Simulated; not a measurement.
# Te2Mo: what changed settings do, part 2 of 2

The task: vary one input for Te2Mo at random, run each variation, and where one fails, undo its changes one group at a time.

DFT PBE, scalar-relativistic, plane waves, PAW for the reference; the trials change it, as their inputs show.

These settings were drawn at random to show what each does; none of the numbers is a converged property of the crystal.

The input of step 2, to which the differences refer:

```yaml
crystal:
  lattice:
    - [3.560232814, 0.0, 0.0]
    - [-1.780116407, 3.0832520603, 0.0]
    - [0.0, 0.0, 17.52405782]
  atoms:
    - { symbol: Te, position: [0.33333333, 0.66666667, 0.89785545] }
    - { symbol: Te, position: [0.33333333, 0.66666667, 0.10214455] }
    - { symbol: Mo, position: [0.0, 0.0, 0.0] }
basis:
  ecutwfc: 420
kpoints:
  mp_grid: { grid: [6, 6, 1] }
hamiltonian:
  xc: pbe
scf:
  occupations: { method: gaussian, width: 0.1 }
output:
  forces: true
  stress: true
  eigenvalues: true
```

## (8) Trial 5, with the wavefunction cutoff set back

input.yaml

```yaml
crystal:
  lattice:
    - [-1.780116407, 3.0832520603, 0.0]
    - [3.560232814, 0.0, 0.0]
    - [0.0, 0.0, 17.52405782]
  atoms:
    - { symbol: Te, position: [0.6666666667, 0.3333333333, 0.89785545] }
    - { symbol: Te, position: [0.6666666667, 0.3333333333, 0.10214455] }
    - { symbol: Mo, position: [0.0, 0.0, 0.0] }
basis:
  ecutwfc: 420
kpoints:
  mp_grid: { grid: [3, 3, 1] }
hamiltonian:
  xc: pbe
scf:
  occupations: { method: gaussian, width: 0.1 }
  max_iter: 30
  convergence: { dr2_threshold: "1e-4 eV" }
output:
  forces: true
  stress: true
  eigenvalues: true
  optics: { e_range: [0, 10], sigma: 0.2 }
```

The run is started by

```bash
dft run input.yaml --threads 1 --pin off --max-ram 1331MiB --backend cpu --events-out ev --progress --plain --runs-dir out
```

Output:

```text
Warning: scf.convergence.dr2_threshold = 1e-4 eV is looser than this run's default, which is 1e-7 eV or tighter. The error in the forces grows as the threshold's square root, so leave the key out unless less accurate forces are enough
Warning: scf.convergence.dr2_threshold = 1e-4 eV is looser than 1e-11 eV, the default for `output.optics` on PAW and all-electron files: empty levels that such a close leaves unsettled move lines of the spectra; leave scf.convergence.dr2_threshold unset, or set it to the tightest value that every SCF of the run reaches
Warning: output.stress: scf.convergence.dr2_threshold = 1e-4 eV is looser than the 3e-10 eV advised for a printed stress (1e-10 eV for each atom of the cell: 3). What an SCF threshold leaves in a stress goes as its square root, and in the free energy as the threshold itself, and one threshold admits the most on a small cell: of the crystals measured, under no hybrid functional and no lock of the moments, on runs that ended without the residual-converged pass, on stresses that held no estimate of that error, the worst erred by over 100 MPa in a component at 1e-7 eV an atom and by under 5 at 1e-10. Set scf.convergence.dr2_threshold to 3e-10 eV or tighter. The threshold is an SCF's pass mark: one that does not reach it within its budget of iterations ends unconverged, or closes short of it on a stop that the run arms, and scf.convergence.dr2_threshold's page says what that costs each kind of run
Warning: RAYON_NUM_THREADS=1 ignored (pool sized by the plan → 1); use --threads N
Engine: dft, x86_64-unknown-linux-gnu
Pseudopotentials: kind: paw
Pseudopotential: Te, paw, valence charge 16, recommended cutoff 420 eV (normal), Te.paw
Pseudopotential: Mo, paw, valence charge 14, recommended cutoff 420 eV (normal), Mo.paw
Functional definition: PBE
  parameter kappa = 0.804
  parameter beta = 0.06672455060314922
  exchange = pbe_x(kappa = kappa, mu = beta*pi^2/3)
  correlation = pbe_c(beta = beta)
Crystal: 3 atoms, lattice volume = 192.363 Å³
Basis set: ecut = 420 eV, 3701 PW (Γ), exchange–correlation on 48×48×240 points (8 copies of the dense FFT grid, shifted against one another)
Bands: 28, of which v1, the nominal top of the filled ones, is band 23 counted from 1 (22 counted from 0)
Symmetry: 12 space group operations
Space group: P-6m2 (ITA 187), of the structure as read, at distance tolerance 5.8e-5 Å
k-points: 3 of 9 (time reversal used)
Non-local potential: Te, projectors of the file, l = 0: 2, l = 1: 2, l = 2: 2, l = 3: 2
Non-local potential: Mo, projectors of the file, l = 0: 3, l = 1: 2, l = 2: 2, l = 3: 1
PAW form: soft (Blöchl's): semilocal exchange-correlation on the pseudo side does not see the compensation charge
PAW one-centre angular grid: Te, 590 points (default); XC on 64 Gauss nodes
PAW one-centre angular grid: Mo, 590 points (default); XC on 64 Gauss nodes
Initial density: superposition of atomic densities (neutral atoms: chi_scale 0, normalization atom), corrected by the library's trained network
Initial wavefunctions: pseudopotential atomic-orbital guess
Functional: x = pbe(κ = 0.804, μ = 0.2195149727645171), c = pbe(β = 0.06672455060314922)
SCF iter   1: F=—  HF=-18916.858800 eV  |F-HF|=—  |Δ(HF+E_count)|=         —  Δρ=6.94e-3  dr2=1.51e-1  ethr=1.77e-3  ⟨swp⟩=8.0  Hψ=382  notcnv=0
preconditioner: auto → Resta (q_TF=auto, 2.149 Å⁻¹)  ε∞=3.4  [insulator: Δε(μ)=1.060 eV  Ē_g=7.329 eV  σ=0.100 eV  W_gap=1.00  n_scr=28 (ndim 8)  ℏωp=11.4 eV  f_vac=0.584  D(μ)=0.00/eV (n_scr^D=0)  ε∞_Penn≈3.4  vacuum switching on, ρ_ref=3.9e-3 e/Å³]
SCF iter   2: F=—  HF=-18916.864563 eV  |F-HF|=—  |Δ(HF+E_count)|=   5.76e-3  Δρ=5.76e-3  dr2=1.85e-1  ethr=3.28e-4  ⟨swp⟩=2.0  Hψ=136  notcnv=0  defer=3
SCF iter   3: F=—  HF=-18916.845008 eV  |F-HF|=—  |Δ(HF+E_count)|=   1.96e-2  Δρ=2.17e-3  dr2=4.91e-3  ethr=3.28e-4  ⟨swp⟩=2.0  Hψ=104  notcnv=0  defer=3
SCF iter   4: F=—  HF=-18916.846223 eV  |F-HF|=—  |Δ(HF+E_count)|=   1.22e-3  Δρ=4.00e-4  dr2=1.84e-4  ethr=1.07e-5  ⟨swp⟩=2.0  Hψ=117  notcnv=0  defer=3
SCF iter   5: F=—  HF=-18916.846360 eV  |F-HF|=—  |Δ(HF+E_count)|=   1.37e-4  Δρ=7.80e-5  dr2=1.62e-5  ethr=4.01e-7  ⟨swp⟩=2.0  Hψ=121  notcnv=0  defer=3
SCF iter   6: F=-18916.846365 eV  HF=-18916.846364 eV  |F-HF|=1.51e-6  |Δ(HF+E_count)|=   3.51e-6  Δρ=2.34e-5  dr2=9.64e-7  ethr=3.53e-8  ⟨swp⟩=10.0  Hψ=343  notcnv=0
SCF 1 converged in 6 iterations: F = -18916.846365 eV  dr2 = 9.64e-7
Optics k sum: 0 of 3 k-points
[...]
NSCF: frozen V_eff on 1 k-points
NSCF: frozen V_eff on 1 k-points
NSCF: frozen V_eff on 1 k-points
NSCF: frozen V_eff on 1 k-points
SCF converged after 6 iterations
Free energy (F): -18916.846365 eV
Harris-Foulkes:  -18916.846364 eV  (|F-HF|=1.51e-6)
Internal energy: -18916.846365 eV  (E = F + TS)
E sigma→0 (E₀):  -18916.846365 eV
Fermi energy:    2.440253 eV
--- Per-component energies (eV) ---
  E_band       = -1052.192482
  E_kinetic    = 803.407645
  E_local      = -27259.679592  (includes V_loc(G=0)·N_el)
  E_nonlocal   = -476.131390
  E_hartree    = 13611.486025
  E_xc         = -432.125207
  E_vxc        = -437.390985  (∫ρ·V_xc dr)
  E_paw        = -12527.042484  (= ΣΔE_a)
  E_vpaw       = -905.352503  (= ΣTr[D̂ρ^β])
  E_aug_tail   = -0.000314  (compensation charges beyond the density's cutoff)
  E_ewald      = 7363.238951
  E_smearing   = -0.000000  (= −TS)
  E_closure    = 0.000000  (closes the sum)
  Σ components = -18916.846365   (vs F -18916.846365, Δ=0.00e0)
--- Forces (eV/Å), atoms counted from 1 ---
  atom   1  Te     0.00000000     0.00000000    -0.04691965
  atom   2  Te     0.00000000     0.00000000     0.04691965
  atom   3  Mo     0.00000000    -0.00000000     0.00000000
  max |Σ_I F_I| component: 2.31e-17 eV/Å
--- Stress (GPa, compression-positive) ---
        0.051967       0.000000       0.000000
        0.000000       0.051967       0.000000
        0.000000       0.000000       0.139546
  P = ⅓ Tr σ = 0.0812 GPa (0.812 kbar)
--- Band table (eV) ---
  k-point 0: bands = ["-58.6904", "-34.7356", "-34.7356", "-34.7260", "-34.7260", "-34.6632", "-34.6632", "-34.6527", "-34.6527", "-34.6391", "-34.6296", "-32.9213", "-32.6860", "-32.6860", "-10.7460", "-9.7893", "-3.0809", "0.1605", "0.2290", "0.2290", "0.9599", "0.9599", "1.4466", "4.8605", "4.8605", "5.1686", "5.1686", "5.9635"]
  k-point 1: bands = ["-58.6845", "-34.7385", "-34.7284", "-34.7195", "-34.7123", "-34.6692", "-34.6691", "-34.6651", "-34.6541", "-34.6336", "-34.6218", "-32.8753", "-32.7807", "-32.7037", "-9.4720", "-8.9241", "-2.5667", "-1.8068", "-1.6519", "-0.1725", "0.4205", "0.9561", "1.1368", "3.3897", "3.6330", "4.5212", "5.4559", "7.3084"]
  k-point 2: bands = ["-58.6816", "-34.7376", "-34.7189", "-34.7155", "-34.7150", "-34.6807", "-34.6711", "-34.6580", "-34.6578", "-34.6323", "-34.6185", "-32.8526", "-32.7898", "-32.7505", "-8.5462", "-8.3019", "-2.6314", "-2.5149", "-1.9341", "-1.1010", "-1.0816", "0.1473", "1.9397", "2.9408", "3.8004", "4.4599", "5.9121", "6.9511"]
```

It took 31 s on 1 thread of an x86-64 CPU, shared host; peak memory 0.54 GiB.

The run converges in 6 SCF iterations on 3 irreducible k-points: energy 40.8 meV per atom below the reference, pressure 0.08 GPa, largest force 0.047 eV/Å, gap between the k-points 1.00 eV. It warns that the SCF threshold is loose for the forces; that the typed SCF threshold is loose for the stress.

## (9) Trial 6

input.yaml

```yaml
crystal:
  lattice:
    - [3.560232814, 0.0, 0.0]
    - [-1.780116407, 3.0832520603, 0.0]
    - [0.0, 0.0, 17.52405782]
  atoms:
    - { symbol: Te, position: [0.3333333333, 0.6666666667, 0.89785545] }
    - { symbol: Te, position: [0.3333333333, 0.6666666667, 0.10214455] }
    - { symbol: Mo, position: [0.0, 0.0, 0.0] }
basis:
  ecutwfc: 420
kpoints:
  mp_grid: { grid: [6, 6, 1] }
hamiltonian:
  xc: pbesol
  dispersion: none
scf:
  occupations: { method: gaussian, width: 0.1 }
  n_extra_bands: 0
  max_iter: 81
output:
  forces: true
  stress: true
  eigenvalues: true
```

The run is started by

```bash
dft run input.yaml --threads 1 --pin off --max-ram 1331MiB --backend cpu --events-out ev --progress --plain --runs-dir out
```

Output:

```text
Error: inconsistent input (scf.n_extra_bands, scf.occupations.method): n_bands = 23 leaves no empty band above the 23 bands per channel that the deck's 46 electrons occupy, and the occupations search for the Fermi level (a smearing at a finite width, or tetrahedra): a level found among occupied bands alone can fill a metal as an insulator; raise scf.n_extra_bands until at least 24 bands are solved (omitted, it auto-derives to 28) (see scf.n_extra_bands in the input reference)
```

Wall time 0.43 s (1 thread, shared host); peak memory 0.09 GiB.

The program refuses the input.

## (10) Trial 6, with the band count set back

input.yaml: that of step 9 with these lines changed.

```diff
@@ -18,3 +18,2 @@
   occupations: { method: gaussian, width: 0.1 }
-  n_extra_bands: 0
   max_iter: 81
```

The run is started by

```bash
dft run input.yaml --threads 1 --pin off --max-ram 1331MiB --backend cpu --events-out ev --progress --plain --runs-dir out
```

Output, cut to the lines that bear on the results:

```text
Warning: RAYON_NUM_THREADS=1 ignored (pool sized by the plan → 1); use --threads N
[...]
Pseudopotentials: kind: paw
Pseudopotential: Te, paw, valence charge 16, recommended cutoff 420 eV (normal), Te.paw
Pseudopotential: Mo, paw, valence charge 14, recommended cutoff 420 eV (normal), Mo.paw
Functional definition: PBEsol
[...]
Crystal: 3 atoms, lattice volume = 192.363 Å³
Basis set: ecut = 420 eV, 3701 PW (Γ), exchange–correlation on 48×48×240 points (8 copies of the dense FFT grid, shifted against one another)
Bands: 28, of which v1, the nominal top of the filled ones, is band 23 counted from 1 (22 counted from 0)
Symmetry: 12 space group operations
Space group: P-6m2 (ITA 187), of the structure as read, at distance tolerance 5.8e-5 Å
k-points: 7 of 36 (time reversal used)
[...]
SCF iter   1: F=—  HF=-18701.240565 eV  |F-HF|=—  |Δ(HF+E_count)|=         —  Δρ=3.49e-3  dr2=1.23e-2  ethr=1.77e-3  ⟨swp⟩=8.6  Hψ=956  notcnv=0
[...]
SCF iter   7: F=-18701.244711 eV  HF=-18701.244711 eV  |F-HF|=6.35e-8  |Δ(HF+E_count)|=   1.94e-6  Δρ=6.66e-6  dr2=9.32e-8  ethr=2.17e-10  ⟨swp⟩=5.9  Hψ=901  notcnv=0
[...]
SCF converged after 7 iterations
Free energy (F): -18701.244711 eV
[...]
E sigma→0 (E₀):  -18701.244711 eV
Fermi energy:    2.216107 eV
[...]
--- Forces (eV/Å), atoms counted from 1 ---
  atom   1  Te    -0.00000000    -0.00000000     0.16985459
  atom   2  Te    -0.00000000    -0.00000000    -0.16985459
  atom   3  Mo     0.00000000     0.00000000     0.00000000
[...]
--- Stress (GPa, compression-positive) ---
       -1.354310       0.000000       0.000000
        0.000000      -1.354310       0.000000
        0.000000       0.000000      -0.506593
  P = ⅓ Tr σ = -1.0717 GPa (-10.717 kbar)
--- Band table (eV; the first three rows and the last of 7) ---
  k-point 0: bands = ["-58.8883", "-34.7070", "-34.7070", "-34.6949", "-34.6949", "-34.6385", "-34.6385", "-34.6271", "-34.6271", "-34.6140", "-34.6042", "-33.0581", "-32.9307", "-32.9307", "-10.8644", "-9.8871", "-3.2320", "0.0028", "0.0028", "0.0722", "0.7943", "0.7943", "1.3074", [...]
[...]
```

It took 5.6 s on 1 thread of an x86-64 CPU, shared host; peak memory 0.38 GiB.

The run converges in 7 SCF iterations on 7 irreducible k-points: pressure -1.07 GPa, largest force 0.170 eV/Å, gap between the k-points 1.05 eV.

## (11) Trial 7

input.yaml

```yaml
crystal:
  lattice:
    - [3.560232814, 0.0, 0.0]
    - [-1.780116407, 3.0832520603, 0.0]
    - [0.0, 0.0, 17.52405782]
  atoms:
    - { symbol: Te, position: [0.3333333333, 0.6666666667, 0.89785545] }
    - { symbol: Te, position: [0.3333333333, 0.6666666667, 0.10214455] }
    - { symbol: Mo, position: [0.0, 0.0, 0.0] }
basis:
  ecutwfc: 420
kpoints:
  mp_grid: { kspacing: 0.67 }
hamiltonian:
  xc: pbe
scf:
  occupations: { method: tetrahedron_uncorrected }
output:
  forces: true
  stress: true
  eigenvalues: true
```

The run is started by

```bash
dft run input.yaml --threads 1 --pin off --max-ram 1331MiB --backend cpu --events-out ev --progress --plain --runs-dir out
```

Output:

```text
Warning: RAYON_NUM_THREADS=1 ignored (pool sized by the plan → 1); use --threads N
band count auto-derived: 30 (N_el = 46.0; filled up to band 23; 28 by the electrons, moments and atoms)
Engine: dft, x86_64-unknown-linux-gnu
Pseudopotentials: kind: paw
Pseudopotential: Te, paw, valence charge 16, recommended cutoff 420 eV (normal), Te.paw
Pseudopotential: Mo, paw, valence charge 14, recommended cutoff 420 eV (normal), Mo.paw
Functional definition: PBE
  parameter kappa = 0.804
  parameter beta = 0.06672455060314922
  exchange = pbe_x(kappa = kappa, mu = beta*pi^2/3)
  correlation = pbe_c(beta = beta)
Crystal: 3 atoms, lattice volume = 192.363 Å³
Basis set: ecut = 420 eV, 3701 PW (Γ), exchange–correlation on 48×48×240 points (8 copies of the dense FFT grid, shifted against one another)
Bands: 30, of which v1, the nominal top of the filled ones, is band 23 counted from 1 (22 counted from 0)
Symmetry: 12 space group operations
Space group: P-6m2 (ITA 187), of the structure as read, at distance tolerance 5.8e-5 Å
k-points: 4 of 16 (time reversal used)
Non-local potential: Te, projectors of the file, l = 0: 2, l = 1: 2, l = 2: 2, l = 3: 2
Non-local potential: Mo, projectors of the file, l = 0: 3, l = 1: 2, l = 2: 2, l = 3: 1
PAW form: soft (Blöchl's): semilocal exchange-correlation on the pseudo side does not see the compensation charge
PAW one-centre angular grid: Te, 590 points (default); XC on 64 Gauss nodes
PAW one-centre angular grid: Mo, 590 points (default); XC on 64 Gauss nodes
Initial density: superposition of atomic densities (neutral atoms: chi_scale 0, normalization atom), corrected by the library's trained network
Initial wavefunctions: pseudopotential atomic-orbital guess
Functional: x = pbe(κ = 0.804, μ = 0.2195149727645171), c = pbe(β = 0.06672455060314922)
SCF iter   1: F=—  HF=-18916.764818 eV  |F-HF|=—  |Δ(HF+E_count)|=         —  Δρ=2.93e-3  dr2=6.55e-3  ethr=1.77e-3  ⟨swp⟩=8.2  Hψ=579  notcnv=0
preconditioner: auto → Resta (q_TF=auto, 2.149 Å⁻¹)  ε∞=2.9  [insulator: Δε(μ)=1.697 eV  Ē_g=8.151 eV  n_scr=28 (ndim 8)  ℏωp=11.4 eV  f_vac=0.584  ε∞_Penn≈2.9  vacuum switching on, ρ_ref=4.8e-3 e/Å³]
SCF iter   2: F=—  HF=-18916.769704 eV  |F-HF|=—  |Δ(HF+E_count)|=   4.89e-3  Δρ=1.60e-3  dr2=1.94e-3  ethr=1.42e-5  ⟨swp⟩=4.0  Hψ=315  notcnv=0  defer=11
SCF iter   3: F=—  HF=-18916.772168 eV  |F-HF|=—  |Δ(HF+E_count)|=   2.46e-3  Δρ=4.16e-4  dr2=1.19e-3  ethr=4.21e-6  ⟨swp⟩=3.0  Hψ=171  notcnv=0  defer=11
SCF iter   4: F=—  HF=-18916.772127 eV  |F-HF|=—  |Δ(HF+E_count)|=   4.15e-5  Δρ=3.10e-4  dr2=4.65e-4  ethr=2.59e-6  ⟨swp⟩=3.0  Hψ=159  notcnv=0  defer=11
SCF iter   5: F=—  HF=-18916.772079 eV  |F-HF|=—  |Δ(HF+E_count)|=   4.74e-5  Δρ=7.75e-5  dr2=1.78e-5  ethr=1.01e-6  ⟨swp⟩=2.0  Hψ=132  notcnv=0  defer=11
SCF iter   6: F=—  HF=-18916.772133 eV  |F-HF|=—  |Δ(HF+E_count)|=   5.41e-5  Δρ=1.53e-5  dr2=1.01e-6  ethr=3.86e-8  ⟨swp⟩=3.0  Hψ=181  notcnv=0  defer=11
SCF iter   7: F=—  HF=-18916.772134 eV  |F-HF|=—  |Δ(HF+E_count)|=   3.98e-7  Δρ=6.32e-6  dr2=3.08e-7  ethr=2.20e-9  ⟨swp⟩=3.0  Hψ=179  notcnv=0  defer=11
SCF iter   8: F=-18916.772134 eV  HF=-18916.772134 eV  |F-HF|=4.80e-10  |Δ(HF+E_count)|=   2.57e-8  Δρ=9.27e-7  dr2=1.82e-9  ethr=2.17e-10  ⟨swp⟩=9.2  Hψ=478  notcnv=0
SCF 1 converged in 8 iterations: F = -18916.772134 eV  dr2 = 1.82e-9
SCF converged after 8 iterations
Free energy (F): -18916.772134 eV
Harris-Foulkes:  -18916.772134 eV  (|F-HF|=4.80e-10)
Internal energy: -18916.772134 eV  (E = F + TS)
E sigma→0 (E₀):  -18916.772134 eV
Fermi energy:    1.487012 eV
--- Per-component energies (eV) ---
  E_band       = -1052.531204
  E_kinetic    = 803.233744
  E_local      = -27258.778518  (includes V_loc(G=0)·N_el)
  E_nonlocal   = -476.366306
  E_hartree    = 13611.014405
  E_xc         = -432.180646
  E_vxc        = -437.458021  (∫ρ·V_xc dr)
  E_paw        = -12526.933449  (= ΣΔE_a)
  E_vpaw       = -905.186092  (= ΣTr[D̂ρ^β])
  E_aug_tail   = -0.000315  (compensation charges beyond the density's cutoff)
  E_ewald      = 7363.238951
  E_smearing   = -0.000000  (= −TS)
  E_closure    = 0.000000  (closes the sum)
  Σ components = -18916.772134   (vs F -18916.772134, Δ=0.00e0)
--- Forces (eV/Å), atoms counted from 1 ---
  atom   1  Te    -0.00000000    -0.00000000    -0.22606736
  atom   2  Te    -0.00000000    -0.00000000     0.22606736
  atom   3  Mo    -0.00000000     0.00000000     0.00000000
  max |Σ_I F_I| component: 2.78e-17 eV/Å
--- Stress (GPa, compression-positive) ---
        0.091342      -0.000000       0.000000
       -0.000000       0.091342       0.000000
        0.000000       0.000000       0.673960
  P = ⅓ Tr σ = 0.2855 GPa (2.855 kbar)
--- Band table (eV) ---
  k-point 0: bands = ["-58.8631", "-34.6773", "-34.6773", "-34.6655", "-34.6655", "-34.6094", "-34.6094", "-34.5982", "-34.5982", "-34.5850", "-34.5754", "-32.9980", "-32.8892", "-32.8892", "-10.7262", "-9.7510", "-3.1061", "0.1144", "0.1144", "0.1795", "0.9061", "0.9061", "1.4197", "4.8672", "4.8672", "5.1566", "5.1566", "5.9628", "6.4387", "7.3214"]
  k-point 1: bands = ["-58.8592", "-34.6744", "-34.6716", "-34.6666", "-34.6564", "-34.6136", "-34.6110", "-34.6101", "-34.5990", "-34.5814", "-34.5702", "-32.9659", "-32.9526", "-32.9006", "-9.9476", "-9.2206", "-2.3811", "-1.3794", "-1.0726", "0.1111", "0.7236", "0.7308", "1.0680", "3.3615", "3.9655", "4.0558", "5.3228", "6.8932", "7.3975", "8.2103"]
  k-point 2: bands = ["-58.8554", "-34.6858", "-34.6655", "-34.6560", "-34.6473", "-34.6190", "-34.6177", "-34.6120", "-34.5999", "-34.5784", "-34.5649", "-33.0154", "-32.9343", "-32.9120", "-8.8175", "-8.4885", "-3.5165", "-2.6405", "-1.4957", "-0.4867", "0.2466", "1.0956", "1.4634", "3.1897", "3.5407", "5.1275", "5.5108", "5.7958", "7.8207", "8.3993"]
  k-point 3: bands = ["-58.8554", "-34.6803", "-34.6624", "-34.6583", "-34.6534", "-34.6242", "-34.6161", "-34.6058", "-34.6018", "-34.5791", "-34.5654", "-32.9943", "-32.9343", "-32.9331", "-8.8731", "-8.5023", "-2.7255", "-2.2684", "-1.2846", "-1.0007", "-0.7961", "0.4618", "1.4870", "3.2456", "3.5848", "3.9341", "5.5051", "7.2744", "8.1890", "8.7093"]
```

Run time: 4.3 s. Hardware: 1 thread of an x86-64 CPU, shared host; peak memory 0.37 GiB.

The run converges in 8 SCF iterations on 4 irreducible k-points: energy 16.1 meV per atom below the reference, pressure 0.29 GPa, largest force 0.226 eV/Å, gap between the k-points 1.70 eV.

## (12) Results

What follows sums up all 2 parts.

```
trial                                                                          keys drawn  first outcome                 set back  last run, energy against the reference (per atom)  its CPU time
    1                                                          the solver, the functional      converged                     none                                                n/a          18 s
    2                                                                       the structure      converged                     none                                            127 meV         8.3 s
    3  the wavefunction cutoff, the k-points, the occupations, the grid and accuracy keys      converged                     none                                           2.09 meV         4.8 s
    4                           the k-points, the mixing, the occupations, the functional      converged                     none                                                n/a           4 s
    5      the structure, the wavefunction cutoff, the SCF limits, the k-points, the task        refused  the wavefunction cutoff                                          -40.8 meV          31 s
    6                           the band count, the dispersion correction, the functional        refused           the band count                                                n/a         5.5 s
    7                                                       the k-points, the occupations      converged                     none                                          -16.1 meV         4.3 s
```

Of the 7 drawn inputs in this table 5 converged at once. Energies (at zero smearing) are compared only where functional, U, dispersion, potentials, charge, fields and number of atoms are the reference's. These settings were drawn at random to show what each does; none of the numbers is a converged property of the crystal.
